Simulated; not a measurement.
# Monolayer GeI2: relaxation and tunnelling images

Aim: relax monolayer GeI2, then simulate its STM images at several biases.

The COD entry's cell or inner coordinates are ideal or old and differ from later refinements, so a difference from it is no clean test against experiment.

Method: DFT PBE+D3(BJ), scalar-relativistic, plane waves, PAW.

### 1 The system as given

Symmetry: P-3m1, No. 164, trigonal system. Conventional cell: a = 4.130 Å, b = 4.130 Å, c = 21.395 Å, α = 90.00°, β = 90.00°, γ = 120.00°. I (site symmetry 3m) has 3 Ge at 2.93 Å as nearest neighbours. Ge (site symmetry -3m) has 6 I at 2.93 Å as nearest neighbours.

As a file:

```cif
data_structure
_symmetry_space_group_name_H-M 'P-3m1'
_symmetry_Int_Tables_number 164
_cell_length_a 4.1300
_cell_length_b 4.1300
_cell_length_c 21.3950
_cell_angle_alpha 90.000
_cell_angle_beta 90.000
_cell_angle_gamma 120.000
_cell_volume 316.04
loop_
_atom_site_label
_atom_site_type_symbol
_atom_site_symmetry_multiplicity
_atom_site_Wyckoff_symbol
_atom_site_fract_x
_atom_site_fract_y
_atom_site_fract_z
_atom_site_occupancy
I1 I 2 d 0.66667 0.33333 0.42066 1
Ge1 Ge 1 b 0.00000 0.00000 0.50000 1
```

Free-standing sheet.

### 2 Relaxing the sheet and its cell in the plane

input.yaml

```yaml
crystal:
  lattice:
    - [4.12999787, 0.0, 0.0]
    - [-2.06499894, 3.57668307, 0.0]
    - [0.0, 0.0, 21.3950001063]
  atoms:
    - { symbol: I, position: [0.66666667, 0.33333333, 0.4206590304] }
    - { symbol: Ge, position: [0.0, 0.0, 0.5] }
    - { symbol: I, position: [0.33333333, 0.66666667, 0.5793409696] }
basis:
  ecutwfc: 420.0
  fft_grid_basis: typed
kpoints:
  mp_grid: { grid: [9, 9, 1] }
hamiltonian:
  xc: pbe
  dispersion: d3bj
  pseudopotentials: { kind: paw }
scf:
  occupations: { method: gaussian, width: 0.05 }
output:
  forces: true
  eigenvalues: true
  stress: true
efield:
  axis: 3
  dipole_correction: true
  ramp_width: 0.04
relax:
  adjacent_minimum: "off"
  f_tol: 0.02
  max_steps: 60
  cell: { fix: [c, alpha, beta], stress_tol: 0.05 }
```

Launch:

```sh
dft run input.yaml --threads 1 --pin off --max-ram 2211MiB --backend cpu --events-out ev --progress --plain --runs-dir out
```

What it wrote:

```text
Warning: RAYON_NUM_THREADS=1 ignored (pool sized by the plan → 1); use --threads N
Engine: dft, aarch64-unknown-linux-gnu
Pseudopotentials: kind: paw
Pseudopotential: I, paw, valence charge 17, recommended cutoff 420 eV (normal), I.paw
Pseudopotential: Ge, paw, valence charge 14, recommended cutoff 420 eV (normal), Ge.paw
Functional definition: PBE
  parameter kappa = 0.804
  parameter beta = 0.06672455060314922
  exchange = pbe_x(kappa = kappa, mu = beta*pi^2/3)
  correlation = pbe_c(beta = beta)
Crystal: 3 atoms, lattice volume = 316.040 Å³
Basis set: ecut = 420 eV, 6083 PW (Γ), exchange–correlation on 60×60×288 points (8 copies of the dense FFT grid, shifted against one another)
Bands: 29, of which v1, the nominal top of the filled ones, is band 24 counted from 1 (23 counted from 0)
Symmetry: 6 space group operations
k-points: 12 of 81 (time reversal used)
Non-local potential: I, projectors of the file, l = 0: 2, l = 1: 2, l = 2: 2, l = 3: 2
Non-local potential: Ge, projectors of the file, l = 0: 2, l = 1: 2, l = 2: 3, l = 3: 1
PAW form: soft (Blöchl's): semilocal exchange-correlation on the pseudo side does not see the compensation charge
PAW one-centre angular grid: I, 590 points (default); XC on 64 Gauss nodes
PAW one-centre angular grid: Ge, 590 points (default); XC on 64 Gauss nodes
Initial density: superposition of atomic densities (neutral atoms: chi_scale 0, normalization atom), corrected by the library's trained network
Initial wavefunctions: pseudopotential atomic-orbital guess
Functional: x = pbe(κ = 0.804, μ = 0.2195149727645171), c = pbe(β = 0.06672455060314922)
SCF iter   1: F=—  HF=-19322.430569 eV  |F-HF|=—  |Δ(HF+E_count)|=         —  Δρ=7.42e-4  dr2=2.87e-3  ethr=1.77e-3  p=0.000 e·Å  D=6.83e-15 V/Å  ΔV_dip=-0.00 eV  dr2_dipole=3.76e-8  V_vac-E_F(+/−)=4.73/4.73 eV  ⟨swp⟩=10.0  Hψ=1877  notcnv=0
efield: sawtooth ramp at fractional position 0.9800 (placed from the atoms, in the widest stretch of the axis that holds none; the zero of the levels goes with the place), width 0.0400; the density the first Hamiltonian is built on has a dipole p = 0.000 e·Å; the dipole correction subtracts the counter field D = 6.83e-15 V/Å, which shifts the + side's vacuum level by -0.00 eV against the − side's; the planar-averaged density in the ramp window peaks in size at 1.3e-5 e/Å³
preconditioner: auto → Resta (q_TF=auto, 1.993 Å⁻¹)  ε∞=1.9  [insulator: Δε(μ)=2.021 eV  Ē_g=9.351 eV  σ=0.050 eV  W_gap=1.00  n_scr=54 (ndim 8)  ℏωp=8.9 eV  f_vac=0.671  D(μ)=0.00/eV (n_scr^D=0)  ε∞_Penn≈1.9  vacuum switching on, ρ_ref=6.3e-3 e/Å³]
SCF iter   2: F=—  HF=-19322.430213 eV  |F-HF|=—  |Δ(HF+E_count)|=   3.56e-4  Δρ=4.05e-4  dr2=8.81e-4  ethr=5.97e-6  p=-0.000 e·Å  D=-5.89e-5 V/Å  ΔV_dip=0.00 eV  dr2_dipole=1.06e-7  V_vac-E_F(+/−)=4.63/4.63 eV  ⟨swp⟩=2.8  Hψ=773  notcnv=0  defer=12
SCF iter   3: F=—  HF=-19322.430545 eV  |F-HF|=—  |Δ(HF+E_count)|=   3.32e-4  Δρ=1.94e-4  dr2=2.43e-4  ethr=1.84e-6  p=0.000 e·Å  D=6.84e-5 V/Å  ΔV_dip=-0.00 eV  dr2_dipole=4.37e-7  V_vac-E_F(+/−)=4.55/4.55 eV  ⟨swp⟩=2.1  Hψ=547  notcnv=0  defer=12
SCF iter   4: F=—  HF=-19322.430632 eV  |F-HF|=—  |Δ(HF+E_count)|=   8.69e-5  Δρ=7.13e-5  dr2=2.81e-5  ethr=5.07e-7  p=-0.000 e·Å  D=-1.17e-4 V/Å  ΔV_dip=0.00 eV  dr2_dipole=1.20e-6  V_vac-E_F(+/−)=4.54/4.54 eV  ⟨swp⟩=2.6  Hψ=538  notcnv=0  defer=12
SCF iter   5: F=—  HF=-19322.430726 eV  |F-HF|=—  |Δ(HF+E_count)|=   9.42e-5  Δρ=4.44e-5  dr2=5.13e-5  ethr=5.85e-8  p=0.001 e·Å  D=3.86e-4 V/Å  ΔV_dip=-0.01 eV  dr2_dipole=1.25e-5  V_vac-E_F(+/−)=4.51/4.52 eV  ⟨swp⟩=2.1  Hψ=527  notcnv=0  defer=12
SCF iter   6: F=—  HF=-19322.430721 eV  |F-HF|=—  |Δ(HF+E_count)|=   4.64e-6  Δρ=2.24e-5  dr2=8.15e-6  ethr=5.85e-8  p=-0.000 e·Å  D=-1.23e-4 V/Å  ΔV_dip=0.00 eV  dr2_dipole=1.29e-6  V_vac-E_F(+/−)=4.52/4.52 eV  ⟨swp⟩=2.0  Hψ=389  notcnv=0  defer=12
SCF iter   7: F=—  HF=-19322.430722 eV  |F-HF|=—  |Δ(HF+E_count)|=   7.09e-7  Δρ=7.04e-6  dr2=1.46e-7  ethr=1.70e-8  p=-0.000 e·Å  D=-1.78e-6 V/Å  ΔV_dip=0.00 eV  dr2_dipole=4.34e-10  V_vac-E_F(+/−)=4.52/4.52 eV  ⟨swp⟩=2.0  Hψ=389  notcnv=0  defer=12
SCF iter   8: F=-19322.430723 eV  HF=-19322.430723 eV  |F-HF|=4.26e-8  |Δ(HF+E_count)|=   1.42e-6  Δρ=1.50e-6  dr2=6.88e-9  ethr=2.08e-10  p=-0.000 e·Å  D=-2.99e-7 V/Å  ΔV_dip=0.00 eV  dr2_dipole=2.50e-11  V_vac-E_F(+/−)=4.52/4.52 eV  ⟨swp⟩=12.9  Hψ=1718  notcnv=0
SCF 1 converged in 8 iterations: F = -19322.430723 eV  dr2 = 6.88e-9
relax step   1: F+E_penalty+E_count = -19322.43072334 eV  Δ(F+E_penalty+E_count) = +0.000e0 eV  max|allowed force component| = 4.965e-1 eV/Å  Δτ_max = 0.0000 Å  P = +0.845 GPa  Ω = 316.040 Å³  fix = [c, alpha, beta]  reactions: c +0.852 GPa  (8 SCF iters, dr2 threshold 1.00e-7 eV, accepted)
[... 16 lines left out ...]
relax step   2: F+E_penalty+E_count = -19322.47440101 eV  Δ(F+E_penalty+E_count) = -4.368e-2 eV  max|allowed force component| = 2.472e-1 eV/Å  Δτ_max = 0.1456 Å  P = -0.157 GPa  Ω = 320.973 Å³  energy of the carried Pulay correction = -1.823e-4 eV  fix = [c, alpha, beta]  reactions: c -0.456 GPa  (8 SCF iters, dr2 threshold 3.00e-7 eV, accepted)
[... 13 lines left out ...]
relax step   3: F+E_penalty+E_count = -19322.49262487 eV  Δ(F+E_penalty+E_count) = -1.822e-2 eV  max|allowed force component| = 2.885e-2 eV/Å  Δτ_max = 0.0630 Å  P = +0.038 GPa  Ω = 325.064 Å³  energy of the carried Pulay correction = -3.313e-4 eV  fix = [c, alpha, beta]  reactions: c -0.052 GPa  (7 SCF iters, dr2 threshold 3.00e-7 eV, accepted)
[... 12 lines left out ...]
relax step   4: F+E_penalty+E_count = -19322.49405192 eV  Δ(F+E_penalty+E_count) = -1.427e-3 eV  max|allowed force component| = 8.151e-3 eV/Å  Δτ_max = 0.0170 Å  P = +0.034 GPa  Ω = 328.058 Å³  energy of the carried Pulay correction = -4.393e-4 eV  fix = [c, alpha, beta]  reactions: c +0.013 GPa  (6 SCF iters, dr2 threshold 5.20e-8 eV, accepted)
[... 14 lines left out ...]
relax step   5: F+E_penalty+E_count = -19322.49446919 eV  Δ(F+E_penalty+E_count) = -4.173e-4 eV  max|allowed force component| = 8.162e-3 eV/Å  Δτ_max = 0.0000 Å  P = +0.033 GPa  Ω = 328.058 Å³  fix = [c, alpha, beta]  reactions: c +0.012 GPa  stress off target by 4.36e-2 GPa on what of the cell is left free  SCF on the basis re-selected at this cell (its energy is not comparable with the rows above)  (9 SCF iters)
basis re-selected at this cell: Δ(F+E_penalty+E_count) = -4.173e-4 eV, ΔP = -0.001 GPa vs the last step (what re-selecting the basis moved, of the pressure what is left beyond the Pulay correction that the steps carried, after the strain that the cell walked since its last selection, with what the two solves' SCF thresholds leave and, on support functions, any second-order correction that the steps lacked; it is no measure of the basis error at this ecutwfc). This SCF's stress stands 4.36e-2 GPa from its target on what of the cell is left free (relax.cell.stress_tol is 5.00e-2 GPa) and its largest allowed force component is 8.16e-3 eV/Å (relax.f_tol is 2.00e-2 eV/Å): within both
SCF converged after 9 iterations
Free energy (F): -19322.494469 eV
Harris-Foulkes:  -19322.494469 eV  (|F-HF|=4.07e-10)
Internal energy: -19322.494469 eV  (E = F + TS)
E sigma→0 (E₀):  -19322.494469 eV
Fermi energy:    -0.976141 eV
Dipole field:    D = 0.000002 V/Å  (p = 0.000003 e·Å, saw-weighted, corrected)
Work function:   Φ+ = 4.7008 eV   Φ− = 4.7008 eV
Levels:          The Fermi level and band energies are counted from a zero that moves with the ramp; work functions are not
--- Per-component energies (eV) ---
  E_band       = -1310.424173
  E_kinetic    = 485.288543
  E_local      = -33298.900147  (includes V_loc(G=0)·N_el)
  E_nonlocal   = 230.001626
  E_hartree    = 16362.255146
  E_xc         = -330.613470
  E_vxc        = -319.934696  (∫ρ·V_xc dr)
  E_paw        = -11644.394151  (= ΣΔE_a)
  E_vpaw       = -1131.389963  (= ΣTr[D̂ρ^β])
  E_aug_tail   = 0.000284  (compensation charges beyond the density's cutoff)
  E_efield     = 0.000000  (sawtooth field / dipole correction)
  E_vefield    = 0.000000  (∫n·V_field dr)
  E_ewald      = 8874.542235
  E_disp       = -0.674535  (pairwise vdW)
  E_smearing   = -0.000000  (= −TS)
  E_closure    = -0.000000  (closes the sum)
  Σ components = -19322.494469   (vs F -19322.494469, Δ=0.00e0)
--- Forces (eV/Å), atoms counted from 1 ---
  atom   1  I      0.00000000     0.00000000    -0.00812362
  atom   2  Ge     0.00000000     0.00000000    -0.00003835
  atom   3  I      0.00000000    -0.00000000     0.00816161
  max |Σ_I F_I| component: 3.60e-7 eV/Å
--- Stress (GPa, compression-positive) ---
        0.043627       0.000000      -0.000000
        0.000000       0.043627       0.000000
       -0.000000       0.000000       0.012016
  P = ⅓ Tr σ = 0.0331 GPa (0.331 kbar)
--- Band table (eV; the first three rows and the last of 12) ---
  k-point 0: bands = ["-46.3256", "-46.3254", "-46.3243", "-46.3243", "-46.3241", "-46.3241", "-46.3198", "-46.3198", "-46.3197", "-46.3197", "-26.2656", "-26.2656", "-26.2640", "-26.2625", "-26.2625", "-14.7989", "-14.0815", "-8.7415", "-3.7610", "-3.1364", "-3.1364", "-2.8950", "-2.8950", "-2.6064", "0.0995", "0.6698", "0.6698", "3.1186", "3.3406"]
[... 3 lines left out ...]
--- Relaxed structure (4 steps of the walk, 4 accepted, 1 SCFs on fresh bases) ---
  F+E_penalty+E_count = -19322.49446919 eV   max|allowed force component| = 8.162e-3 eV/Å   (the final SCF, on the basis selected at the relaxed cell)
  cell:  # Å, volume = 328.0584 Å³
    - [4.207790865795033, 2.941126555438734e-9, 6.5850932102742145e-83]
    - [-2.103895435444606, 3.6440537821200527, 5.938203445287061e-81]
    - [3.411334923567065e-82, 3.571809442992405e-80, 21.3950001063]
  atoms:
    - { symbol: I, position: [0.6666666666666665, 0.33333333333333337, 0.41759027789442715] }
    - { symbol: Ge, position: [5.547035332378638e-23, 5.547035332349822e-23, 0.500000167050917] }
    - { symbol: I, position: [0.33333333333333326, 0.6666666666666666, 0.582409555054656] }
```

Wall time 1.8 min (1 thread of Arm Neoverse N1, shared host); peak memory 0.49 GiB.

Relaxation path:

| step | energy from step 1 (eV/cell) | largest force component (eV/Å) |
| --- | --- | --- |
| 1 | 0.0000 | 0.4965 |
| 2 | -0.0437 | 0.2472 |
| 3 | -0.0619 | 0.0289 |
| 4 | -0.0633 | 0.0082 |
| 5 | -0.0637 | 0.0082 |

Step 1 is the start. Step 5 repeats the geometry before it on a plane-wave basis chosen anew for that cell, so its energy need not be comparable with the rows above.

|  | before | after | change |
| --- | --- | --- | --- |
| a (Å) | 4.130 | 4.208 | +1.9 % |
| b (Å) | 4.130 | 4.208 | +1.9 % |
| γ (°) | 120.00 | 120.00 | -0.0 % |
| thickness between outer atoms (Å) | 3.395 | 3.526 | +3.9 % |

The cell repeats along c, and a dipole correction in the vacuum removes the field between the copies.

Read from this run: gap on the mesh 2.15 eV.

### 3 The cell for the images

Clean surface before relaxation. Layers, bottom to top:

| plane | atoms per cell | height over the lowest (Å) |
| --- | --- | --- |
| 1 | I | 0.00 |
| 2 | Ge | 1.76 |
| 3 | I | 3.53 |

(Part 1 of 3 ends here.)
